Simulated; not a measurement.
**HfPt: a trial structure relaxed**

Aim: relax HfPt from this start, structure reported for this formula (Pm-3m, No. 221), and see where it ends.

Computed with an electronic-structure code (DFT PBE, scalar-relativistic, plane waves, PAW, unless a step's input says otherwise).

### 1 The starting structure

The structure is cubic, space group Pm-3m (No. 221). Conventional cell: a = 3.230 Å, b = 3.230 Å, c = 3.230 Å, α = 90.00°, β = 90.00°, γ = 90.00°. Around Hf (site symmetry m-3m) lie 8 Pt at 2.80 Å. Pt (site symmetry m-3m) is surrounded by 8 Hf at 2.80 Å.

Structure file:

```xyz
2
Lattice="3.2300 0.0000 0.0000 0.0000 3.2300 0.0000 0.0000 0.0000 3.2300" Properties=species:S:1:pos:R:3 pbc="T T T"
Hf    0.0000    0.0000    0.0000
Pt    1.6150    1.6150    1.6150
```

### 2 A first look at the start

File input.yaml:

```yaml
crystal:
  lattice:
    - [3.23, 0.0, 0.0]
    - [0.0, 3.23, 0.0]
    - [0.0, 0.0, 3.23]
  atoms:
    - { symbol: Hf, position: [0.0, 0.0, 0.0] }
    - { symbol: Pt, position: [0.5, 0.5, 0.5] }
basis:
  ecutwfc: 420
kpoints:
  mp_grid: { grid: [6, 6, 6] }
hamiltonian:
  xc: pbe
scf:
  occupations: { method: gaussian, width: 0.1 }
  lower_state_search: "off"
output:
  forces: true
  stress: true
  eigenvalues: true
```

The run is started by

```bash
$ dft run input.yaml --threads 1 --pin off --max-ram 2560MiB --backend cpu --events-out ev --progress --plain --runs-dir out
```

Output:

```text
[... 31 lines left out ...]
SCF 1 converged in 6 iterations: F = -28246.034911 eV  dr2 = 4.87e-8
SCF converged after 6 iterations
Free energy (F): -28246.034911 eV
Harris-Foulkes:  -28246.034911 eV  (|F-HF|=1.68e-8)
Internal energy: -28246.017516 eV  (E = F + TS)
E sigma→0 (E₀):  -28246.026213 eV
Entropy (-TS):   -0.017395 eV (-8.698 meV/atom)
Fermi energy:    24.564954 eV
--- Per-component energies (eV) ---
  E_band       = 20.039723
  E_kinetic    = 1068.709726
  E_local      = -6086.786647  (includes V_loc(G=0)·N_el)
  E_nonlocal   = -1044.985595
  E_hartree    = 2763.111238
  E_xc         = -565.492977
  E_vxc        = -573.854339  (∫ρ·V_xc dr)
  E_paw        = -16382.953419  (= ΣΔE_a)
  E_vpaw       = 1130.736863  (= ΣTr[D̂ρ^β])
  E_aug_tail   = 0.000203  (compensation charges beyond the density's cutoff)
  E_ewald      = -7997.620045
  E_smearing   = -0.017395  (= −TS)
  E_closure    = 0.000000  (closes the sum)
  Σ components = -28246.034911   (vs F -28246.034911, Δ=0.00e0)
--- Forces (eV/Å), atoms counted from 1 ---
  atom   1  Hf    -0.00000000    -0.00000000     0.00000000
  atom   2  Pt     0.00000000     0.00000000    -0.00000000
  max |Σ_I F_I| component: 8.41e-30 eV/Å
--- Stress (GPa, compression-positive) ---
       20.196034      -0.000000       0.000000
       -0.000000      20.196034       0.000000
        0.000000      -0.000000      20.196034
  P = ⅓ Tr σ = 20.1960 GPa (201.960 kbar)
--- Band table (eV; the first three rows and the last of 20) ---
  k-point 0: bands = ["-74.6176", "-37.8080", "-28.8405", "-28.8405", "-28.8405", "-6.3578", "-6.3578", "-6.3578", "12.2668", "12.2668", "12.2668", "12.2788", "12.2788", "12.2788", "12.2895", "14.8041", "18.1142", "18.1142", "20.9048", "20.9048", "20.9048", "25.6882", "25.6882", "29.6054", "29.6054", "29.6054", "31.7525"]
  k-point 1: bands = ["-74.6173", "-37.8045", "-28.8502", "-28.8393", "-28.8393", "-6.4631", "-6.3534", "-6.3534", "12.2592", "12.2674", "12.2686", "12.2686", "12.2813", "12.2813", "12.2842", "15.4141", "18.3620", "18.5101", "20.8399", "20.8399", "21.0351", "25.0990", "25.7724", "27.7409", "27.7409", "29.2630", "30.0311"]
  k-point 2: bands = ["-74.6168", "-37.7973", "-28.8697", "-28.8371", "-28.8371", "-6.6676", "-6.3446", "-6.3446", "12.2443", "12.2465", "12.2664", "12.2664", "12.2738", "12.2924", "12.2924", "17.0176", "18.9816", "19.2771", "20.7383", "20.7383", "21.3200", "23.8668", "24.5996", "25.9736", "25.9736", "28.5826", "29.3733"]
  k-point 19: bands = ["-74.6144", "-37.7592", "-28.8763", "-28.8763", "-28.8763", "-6.6728", "-6.6728", "-6.6728", "12.2543", "12.2627", "12.2627", "12.2627", "12.2946", "12.2946", "12.2946", "19.6779", "19.6779", "19.6779", "21.7761", "21.7761", "21.7761", "22.5196", "22.5196", "27.0274", "30.3952", "30.3952", "32.9098"]
```

Wall time 1 s (1 thread of Arm Neoverse V2, shared host); peak memory 0.3 GiB.

Read-out: pressure 20.2 GPa, largest force 0.00 eV/Å, gap on this mesh none (metal). Stress or forces are large, so a loose relaxation on a coarse mesh comes first.

### 3 Coarse relaxation

input.yaml, as its differences from that of step 2:

```diff
@@ -21 +21,6 @@
   eigenvalues: true
+relax:
+  adjacent_minimum: "off"
+  f_tol: 0.04
+  max_steps: 70
+  cell: { stress_tol: 0.4 }
```

The run is started by

```bash
$ dft run input.yaml --threads 1 --pin off --max-ram 2560MiB --backend cpu --events-out ev --progress --plain --runs-dir out
```

Output:

```text
Warning: RAYON_NUM_THREADS=1 ignored (pool sized by the plan → 1); use --threads N
Engine: dft, aarch64-unknown-linux-gnu
Pseudopotentials: kind: paw
Pseudopotential: Hf, paw, valence charge 26, recommended cutoff 420 eV (normal), Hf.paw
Pseudopotential: Pt, paw, valence charge 18, recommended cutoff 420 eV (normal), Pt.paw
Functional definition: PBE
  parameter kappa = 0.804
  parameter beta = 0.06672455060314922
  exchange = pbe_x(kappa = kappa, mu = beta*pi^2/3)
  correlation = pbe_c(beta = beta)
Crystal: 2 atoms, lattice volume = 33.698 Å³
Basis set: ecut = 420 eV, 691 PW (Γ), exchange–correlation on 48×48×48 points (8 copies of the dense FFT grid, shifted against one another)
Bands: 27, of which v1, the nominal top of the filled ones, is band 22 counted from 1 (21 counted from 0)
Symmetry: 48 space group operations
Space group: Pm-3m (ITA 221), of the structure as read, at distance tolerance 3.2e-5 Å
k-points: 20 of 216
Non-local potential: Hf, projectors of the file, l = 0: 3, l = 1: 2, l = 2: 2, l = 3: 3
Non-local potential: Pt, projectors of the file, l = 0: 3, l = 1: 2, l = 2: 2, l = 3: 1
PAW form: soft (Blöchl's): semilocal exchange-correlation on the pseudo side does not see the compensation charge
PAW one-centre angular grid: Hf, 590 points (default); XC on 64 Gauss nodes
PAW one-centre angular grid: Pt, 590 points (default); XC on 64 Gauss nodes
Initial density: superposition of atomic densities (neutral atoms: chi_scale 0, normalization atom), corrected by the library's trained network
Initial wavefunctions: pseudopotential atomic-orbital guess
Functional: x = pbe(κ = 0.804, μ = 0.2195149727645171), c = pbe(β = 0.06672455060314922)
SCF iter   1: F=—  HF=-28246.035681 eV  |F-HF|=—  |Δ(HF+E_count)|=         —  Δρ=4.60e-3  dr2=9.87e-3  ethr=1.77e-3  ⟨swp⟩=5.2  Hψ=1966  notcnv=0
preconditioner: auto → Kerker (q_TF=auto, 2.852 Å⁻¹)  [metal: Δε(μ)=0.041 eV  Ē_g=15.545 eV  σ=0.100 eV  W_gap=0.23  n_scr=18 (ndim 8)  ℏωp=37.3 eV  f_vac=0.000  D(μ)=3.33/eV (n_scr^D=32)]
SCF iter   2: F=—  HF=-28246.034869 eV  |F-HF|=—  |Δ(HF+E_count)|=   8.12e-4  Δρ=1.79e-3  dr2=6.28e-4  ethr=2.24e-5  ⟨swp⟩=1.9  Hψ=763  notcnv=0
SCF iter   3: F=—  HF=-28246.034929 eV  |F-HF|=—  |Δ(HF+E_count)|=   5.92e-5  Δρ=9.18e-4  dr2=1.60e-4  ethr=1.43e-6  ⟨swp⟩=2.6  Hψ=814  notcnv=0
SCF iter   4: F=—  HF=-28246.034967 eV  |F-HF|=—  |Δ(HF+E_count)|=   3.90e-5  Δρ=2.80e-4  dr2=1.95e-5  ethr=3.64e-7  ⟨swp⟩=2.4  Hψ=936  notcnv=0
SCF iter   5: F=—  HF=-28246.034909 eV  |F-HF|=—  |Δ(HF+E_count)|=   5.80e-5  Δρ=1.16e-4  dr2=2.79e-6  ethr=4.44e-8  ⟨swp⟩=2.3  Hψ=977  notcnv=0
SCF iter   6: F=-28246.034911 eV  HF=-28246.034911 eV  |F-HF|=1.74e-8  |Δ(HF+E_count)|=   1.31e-6  Δρ=1.83e-5  dr2=4.89e-8  ethr=2.27e-10  ⟨swp⟩=4.8  Hψ=2643  notcnv=0
SCF 1 converged in 6 iterations: F = -28246.034911 eV  dr2 = 4.89e-8
relax step   1: F+E_penalty+E_count = -28246.03491073 eV  Δ(F+E_penalty+E_count) = +0.000e0 eV  max|allowed force component| = 2.098e-28 eV/Å  Δτ_max = 0.0000 Å  P = +20.196 GPa  Ω = 33.698 Å³  (6 SCF iters, dr2 threshold 1.00e-7 eV, accepted)
Crystal: 2 atoms, lattice volume = 38.871 Å³
Basis set: ecut = 420 eV, 751 PW (Γ), exchange–correlation on 48×48×48 points (8 copies of the dense FFT grid, shifted against one another)
Initial density: handed on by an earlier stage of this run
Initial wavefunctions: those handed on with the density
SCF iter   1: F=—  HF=-28246.470491 eV  |F-HF|=—  |Δ(HF+E_count)|=         —  Δρ=4.17e-2  dr2=1.49e0  ethr=3.10e-3  ⟨swp⟩=5.5  Hψ=2388  notcnv=0
preconditioner: auto → Kerker (q_TF=auto, 2.785 Å⁻¹)  [metal: Δε(μ)=0.021 eV  Ē_g=15.023 eV  σ=0.100 eV  W_gap=0.12  n_scr=18 (ndim 8)  ℏωp=34.7 eV  f_vac=0.000  D(μ)=2.39/eV (n_scr^D=26)]
SCF iter   2: F=—  HF=-28246.212728 eV  |F-HF|=—  |Δ(HF+E_count)|=   2.58e-1  Δρ=1.13e-2  dr2=6.77e-2  ethr=3.10e-3  ⟨swp⟩=1.9  Hψ=773  notcnv=0  defer=9
SCF iter   3: F=—  HF=-28246.198666 eV  |F-HF|=—  |Δ(HF+E_count)|=   1.41e-2  Δρ=7.05e-3  dr2=2.30e-2  ethr=1.54e-4  ⟨swp⟩=2.0  Hψ=807  notcnv=0  defer=10
SCF iter   4: F=—  HF=-28246.192815 eV  |F-HF|=—  |Δ(HF+E_count)|=   5.85e-3  Δρ=3.44e-3  dr2=3.94e-3  ethr=5.24e-5  ⟨swp⟩=2.0  Hψ=895  notcnv=0  defer=10
SCF iter   5: F=—  HF=-28246.191269 eV  |F-HF|=—  |Δ(HF+E_count)|=   1.55e-3  Δρ=8.56e-4  dr2=2.37e-4  ethr=8.95e-6  ⟨swp⟩=2.0  Hψ=949  notcnv=0  defer=10
SCF iter   6: F=—  HF=-28246.191374 eV  |F-HF|=—  |Δ(HF+E_count)|=   1.05e-4  Δρ=3.47e-4  dr2=4.79e-5  ethr=5.39e-7  ⟨swp⟩=2.1  Hψ=932  notcnv=0  defer=10
SCF iter   7: F=—  HF=-28246.191343 eV  |F-HF|=—  |Δ(HF+E_count)|=   3.03e-5  Δρ=4.89e-5  dr2=1.45e-6  ethr=1.09e-7  ⟨swp⟩=2.0  Hψ=957  notcnv=0  defer=10
SCF iter   8: F=—  HF=-28246.191343 eV  |F-HF|=—  |Δ(HF+E_count)|=   1.49e-7  Δρ=1.55e-5  dr2=1.15e-7  ethr=4.55e-10  ⟨swp⟩=8.1  Hψ=2748  notcnv=0
SCF iter   9: F=-28246.191343 eV  HF=-28246.191343 eV  |F-HF|=4.43e-9  |Δ(HF+E_count)|=   1.00e-7  Δρ=3.59e-6  dr2=5.52e-9  ethr=2.61e-10  ⟨swp⟩=4.8  Hψ=1998  notcnv=0
SCF 2 converged in 9 iterations: F = -28246.191343 eV  dr2 = 5.52e-9
relax step   2: F+E_penalty+E_count = -28246.19134304 eV  Δ(F+E_penalty+E_count) = -1.564e-1 eV  max|allowed force component| = 5.890e-29 eV/Å  Δτ_max = 0.0000 Å  P = -7.334 GPa  Ω = 38.871 Å³  energy of the carried Pulay correction = -2.370e-3 eV  (9 SCF iters, dr2 threshold 2.00e-7 eV, accepted)
Crystal: 2 atoms, lattice volume = 37.344 Å³
Basis set: ecut = 420 eV, 739 PW (Γ), exchange–correlation on 48×48×48 points (8 copies of the dense FFT grid, shifted against one another)
iter 1 solved again at ethr=2.73e-4 eV; its pass at ethr=3.10e-3 eV (dr2=1.20e-1 eV) is discarded
SCF iter   1: F=—  HF=-28246.251506 eV  |F-HF|=—  |Δ(HF+E_count)|=         —  Δρ=1.22e-2  dr2=1.17e-1  ethr=2.73e-4  ⟨swp⟩=1.2  Hψ=2585  notcnv=0
preconditioner: auto → Kerker (q_TF=auto, 2.804 Å⁻¹)  [metal: Δε(μ)=0.039 eV  Ē_g=15.209 eV  σ=0.100 eV  W_gap=0.21  n_scr=18 (ndim 8)  ℏωp=35.4 eV  f_vac=0.000  D(μ)=4.20/eV (n_scr^D=56)]
SCF iter   2: F=—  HF=-28246.238700 eV  |F-HF|=—  |Δ(HF+E_count)|=   1.28e-2  Δρ=6.45e-3  dr2=3.47e-2  ethr=2.65e-4  ⟨swp⟩=1.1  Hψ=541  notcnv=0
SCF iter   3: F=—  HF=-28246.232949 eV  |F-HF|=—  |Δ(HF+E_count)|=   5.75e-3  Δρ=1.21e-3  dr2=8.52e-4  ethr=7.89e-5  ⟨swp⟩=1.9  Hψ=673  notcnv=0
SCF iter   4: F=—  HF=-28246.232865 eV  |F-HF|=—  |Δ(HF+E_count)|=   8.36e-5  Δρ=3.84e-4  dr2=7.35e-5  ethr=1.94e-6  ⟨swp⟩=2.1  Hψ=941  notcnv=0
SCF iter   5: F=—  HF=-28246.232700 eV  |F-HF|=—  |Δ(HF+E_count)|=   1.65e-4  Δρ=2.29e-4  dr2=1.15e-5  ethr=1.67e-7  ⟨swp⟩=2.0  Hψ=957  notcnv=0
SCF iter   6: F=—  HF=-28246.232722 eV  |F-HF|=—  |Δ(HF+E_count)|=   2.23e-5  Δρ=7.07e-5  dr2=1.21e-6  ethr=2.62e-8  ⟨swp⟩=2.0  Hψ=953  notcnv=0
SCF iter   7: F=—  HF=-28246.232721 eV  |F-HF|=—  |Δ(HF+E_count)|=   1.40e-6  Δρ=1.62e-5  dr2=7.65e-8  ethr=4.55e-10  ⟨swp⟩=6.0  Hψ=2646  notcnv=0
SCF iter   8: F=-28246.232721 eV  HF=-28246.232721 eV  |F-HF|=3.45e-8  |Δ(HF+E_count)|=   7.60e-8  Δρ=4.53e-6  dr2=7.68e-9  ethr=1.74e-10  ⟨swp⟩=4.2  Hψ=1889  notcnv=0
SCF 3 converged in 8 iterations: F = -28246.232721 eV  dr2 = 7.68e-9
relax step   3: F+E_penalty+E_count = -28246.23272096 eV  Δ(F+E_penalty+E_count) = -4.138e-2 eV  max|allowed force component| = 4.076e-30 eV/Å  Δτ_max = 0.0000 Å  P = -0.999 GPa  Ω = 37.344 Å³  energy of the carried Pulay correction = -1.706e-3 eV  (8 SCF iters, dr2 threshold 2.00e-7 eV, accepted)
Crystal: 2 atoms, lattice volume = 37.133 Å³
iter 1 solved again at ethr=5.15e-6 eV; its pass at ethr=3.10e-3 eV (dr2=2.27e-3 eV) is discarded
SCF iter   1: F=—  HF=-28246.233864 eV  |F-HF|=—  |Δ(HF+E_count)|=         —  Δρ=1.71e-3  dr2=2.31e-3  ethr=5.15e-6  ⟨swp⟩=2.0  Hψ=2294  notcnv=0
preconditioner: auto → Kerker (q_TF=auto, 2.807 Å⁻¹)  [metal: Δε(μ)=0.036 eV  Ē_g=15.213 eV  σ=0.100 eV  W_gap=0.20  n_scr=18 (ndim 8)  ℏωp=35.5 eV  f_vac=0.000  D(μ)=3.80/eV (n_scr^D=56)]
SCF iter   2: F=—  HF=-28246.233603 eV  |F-HF|=—  |Δ(HF+E_count)|=   2.62e-4  Δρ=9.54e-4  dr2=7.60e-4  ethr=5.15e-6  ⟨swp⟩=1.0  Hψ=540  notcnv=0
SCF iter   3: F=—  HF=-28246.233488 eV  |F-HF|=—  |Δ(HF+E_count)|=   1.15e-4  Δρ=2.16e-4  dr2=1.84e-5  ethr=1.73e-6  ⟨swp⟩=2.1  Hψ=718  notcnv=0
SCF iter   4: F=—  HF=-28246.233492 eV  |F-HF|=—  |Δ(HF+E_count)|=   4.30e-6  Δρ=1.23e-4  dr2=4.19e-6  ethr=4.18e-8  ⟨swp⟩=2.0  Hψ=954  notcnv=0
SCF iter   5: F=—  HF=-28246.233490 eV  |F-HF|=—  |Δ(HF+E_count)|=   1.99e-6  Δρ=4.89e-5  dr2=1.50e-6  ethr=9.53e-9  ⟨swp⟩=2.0  Hψ=854  notcnv=0
SCF iter   6: F=-28246.233490 eV  HF=-28246.233490 eV  |F-HF|=6.52e-8  |Δ(HF+E_count)|=   3.23e-7  Δρ=1.42e-5  dr2=9.93e-8  ethr=4.55e-10  ⟨swp⟩=3.9  Hψ=2415  notcnv=0
SCF 4 converged in 6 iterations: F = -28246.233490 eV  dr2 = 9.93e-8
relax step   4: F+E_penalty+E_count = -28246.23348968 eV  Δ(F+E_penalty+E_count) = -7.687e-4 eV  max|allowed force component| = 6.311e-30 eV/Å  Δτ_max = 0.0000 Å  P = -0.020 GPa  Ω = 37.133 Å³  energy of the carried Pulay correction = -1.612e-3 eV  (6 SCF iters, dr2 threshold 2.00e-7 eV, accepted)
Initial wavefunctions: pseudopotential atomic-orbital guess (no wavefunctions were taken with the density)
iter 1 solved again at ethr=1.34e-8 eV; its pass at ethr=3.10e-3 eV (dr2=5.89e-6 eV) is discarded
SCF iter   1: F=—  HF=-28246.234955 eV  |F-HF|=—  |Δ(HF+E_count)|=         —  Δρ=2.21e-4  dr2=2.26e-6  ethr=1.34e-8  ⟨swp⟩=3.3  Hψ=3523  notcnv=0
preconditioner: auto → Kerker (q_TF=auto, 2.807 Å⁻¹)  [metal: Δε(μ)=0.029 eV  Ē_g=15.211 eV  σ=0.100 eV  W_gap=0.16  n_scr=18 (ndim 8)  ℏωp=35.5 eV  f_vac=0.000  D(μ)=3.70/eV (n_scr^D=56)]
SCF iter   2: F=—  HF=-28246.234974 eV  |F-HF|=—  |Δ(HF+E_count)|=   1.88e-5  Δρ=1.21e-4  dr2=1.32e-6  ethr=5.14e-9  ⟨swp⟩=2.8  Hψ=1010  notcnv=0
SCF iter   3: F=—  HF=-28246.234976 eV  |F-HF|=—  |Δ(HF+E_count)|=   1.83e-6  Δρ=7.23e-5  dr2=3.83e-7  ethr=3.01e-9  ⟨swp⟩=2.0  Hψ=768  notcnv=0
SCF iter   4: F=—  HF=-28246.234977 eV  |F-HF|=—  |Δ(HF+E_count)|=   1.16e-6  Δρ=7.69e-6  dr2=7.97e-9  ethr=8.70e-10  ⟨swp⟩=2.0  Hψ=972  notcnv=0
SCF iter   5: F=—  HF=-28246.234977 eV  |F-HF|=—  |Δ(HF+E_count)|=   1.09e-8  Δρ=1.32e-6  dr2=3.18e-10  ethr=1.81e-11  ⟨swp⟩=2.0  Hψ=952  notcnv=0
SCF iter   6: F=-28246.234977 eV  HF=-28246.234977 eV  |F-HF|=7.28e-12  |Δ(HF+E_count)|=  4.37e-11  Δρ=2.63e-7  dr2=2.00e-11  ethr=1.00e-12  ⟨swp⟩=4.0  Hψ=1834  notcnv=0
SCF 5 converged in 6 iterations: F = -28246.234977 eV  dr2 = 2.00e-11
relax step   5: F+E_penalty+E_count = -28246.23497692 eV  Δ(F+E_penalty+E_count) = -1.487e-3 eV  max|allowed force component| = 3.961e-30 eV/Å  Δτ_max = 0.0000 Å  P = -0.024 GPa  Ω = 37.133 Å³  stress off target by 2.36e-2 GPa  SCF on the basis re-selected at this cell (its energy is not comparable with the rows above)  (6 SCF iters)
basis re-selected at this cell: Δ(F+E_penalty+E_count) = -1.487e-3 eV, ΔP = -0.004 GPa vs the last step (what re-selecting the basis moved, of the pressure what is left beyond the Pulay correction that the steps carried, after the strain that the cell walked since its last selection, with what the two solves' SCF thresholds leave and, on support functions, any second-order correction that the steps lacked; it is no measure of the basis error at this ecutwfc). This SCF's stress stands 2.36e-2 GPa from its target on what of the cell is left free (relax.cell.stress_tol is 4.00e-1 GPa) and its largest allowed force component is 3.96e-30 eV/Å (relax.f_tol is 4.00e-2 eV/Å): within both
SCF converged after 6 iterations
Free energy (F): -28246.234977 eV
Harris-Foulkes:  -28246.234977 eV  (|F-HF|=7.28e-12)
Internal energy: -28246.216483 eV  (E = F + TS)
E sigma→0 (E₀):  -28246.225730 eV
Entropy (-TS):   -0.018494 eV (-9.247 meV/atom)
Fermi energy:    21.944233 eV
--- Per-component energies (eV) ---
  E_band       = -92.600663
  E_kinetic    = 1060.308037
  E_local      = -6476.444416  (includes V_loc(G=0)·N_el)
  E_nonlocal   = -1045.676531
  E_hartree    = 2902.521812
  E_xc         = -562.541717
  E_vxc        = -569.886651  (∫ρ·V_xc dr)
  E_paw        = -16381.341874  (= ΣΔE_a)
  E_vpaw       = 1134.054881  (= ΣTr[D̂ρ^β])
  E_aug_tail   = 0.000194  (compensation charges beyond the density's cutoff)
  E_ewald      = -7743.041988
  E_smearing   = -0.018494  (= −TS)
  E_closure    = -0.000000  (closes the sum)
  Σ components = -28246.234977   (vs F -28246.234977, Δ=0.00e0)
--- Forces (eV/Å), atoms counted from 1 ---
  atom   1  Hf     0.00000000     0.00000000    -0.00000000
  atom   2  Pt    -0.00000000    -0.00000000    -0.00000000
  max |Σ_I F_I| component: 8.91e-30 eV/Å
--- Stress (GPa, compression-positive) ---
       -0.023586       0.000000       0.000000
        0.000000      -0.023586       0.000000
        0.000000       0.000000      -0.023586
  P = ⅓ Tr σ = -0.0236 GPa (-0.236 kbar)
--- Band table (eV; the first three rows and the last of 20) ---
  k-point 0: bands = ["-76.8863", "-40.7225", "-31.0908", "-31.0908", "-31.0908", "-9.2477", "-9.2477", "-9.2477", "9.3339", "9.3339", "9.3339", "9.3382", "9.3382", "9.3382", "9.3548", "12.8637", "16.3109", "16.3109", "18.6976", "18.6976", "18.6976", "22.9888", "22.9888", "26.4305", "26.4305", "26.4305", "28.6083"]
  k-point 1: bands = ["-76.8861", "-40.7202", "-31.0973", "-31.0901", "-31.0901", "-9.3191", "-9.2442", "-9.2442", "9.3297", "9.3302", "9.3346", "9.3346", "9.3409", "9.3409", "9.3517", "13.4093", "16.5304", "16.6370", "18.6340", "18.6340", "18.8093", "22.5037", "23.0281", "24.8513", "24.8513", "26.1532", "26.9131"]
  k-point 2: bands = ["-76.8858", "-40.7156", "-31.1104", "-31.0887", "-31.0887", "-9.4590", "-9.2370", "-9.2370", "9.3154", "9.3213", "9.3328", "9.3328", "9.3454", "9.3499", "9.3499", "14.8697", "17.0772", "17.2235", "18.5276", "18.5276", "19.0527", "21.4682", "21.8631", "23.3102", "23.3102", "25.5969", "26.2718"]
  k-point 19: bands = ["-76.8845", "-40.6924", "-31.1142", "-31.1142", "-31.1142", "-9.4647", "-9.4647", "-9.4647", "9.3261", "9.3261", "9.3261", "9.3308", "9.3535", "9.3535", "9.3535", "17.5155", "17.5155", "17.5155", "19.5473", "19.5473", "19.5473", "20.0920", "20.0920", "24.0470", "27.1356", "27.1356", "29.2486"]
--- Relaxed structure (4 steps of the walk, 4 accepted, 1 SCFs on fresh bases) ---
  F+E_penalty+E_count = -28246.23497692 eV   max|allowed force component| = 3.961e-30 eV/Å   (the final SCF, on the basis selected at the relaxed cell)
  cell:  # Å, volume = 37.1326 Å³
    - [3.3361969089312993, 2.3271653494679098e-33, -6.740754805355325e-34]
    - [1.9419793605904626e-33, 3.3361969089312993, 0.0]
    - [-9.629649721936176e-35, 6.419766481290786e-35, 3.3361969089312993]
  atoms:
    - { symbol: Hf, position: [2.14654730643775e-33, -3.1800700836113543e-34, 7.950175209031548e-35] }
    - { symbol: Pt, position: [0.5, 0.5, 0.5] }
```

Wall time 6 s (1 thread of Arm Neoverse V2, shared host); peak memory 0.31 GiB.

The steps of the relaxation:

```csv
step,energy from step 1 (eV/cell),largest force component (eV/Å),pressure (GPa),volume (Å³)
1,0.0000,0.0000,20.20,33.70
2,-0.1564,0.0000,-7.33,38.87
3,-0.1978,0.0000,-1.00,37.34
4,-0.1986,0.0000,-0.02,37.13
5,-0.2001,0.0000,-0.02,37.13
```

Step 1 is the start. Step 5 repeats the geometry before it on a plane-wave basis chosen anew for that cell, so its energy need not be comparable with the rows above.

|  | before | after | change |
| --- | --- | --- | --- |
| a (Å) | 3.230 | 3.336 | +3.3 % |
| b (Å) | 3.230 | 3.336 | +3.3 % |
| c (Å) | 3.230 | 3.336 | +3.3 % |
| volume (Å³/atom) | 16.85 | 18.57 | +10.2 % |
| shortest distance (Å) | 2.797 | 2.889 | +3.3 % |
| space group (0.01 Å) | Pm-3m | Pm-3m | same |

Forces and stress were held to the start's 48 operations: a distortion of lower symmetry was not tested.

(Continued in part 2 of 2.)
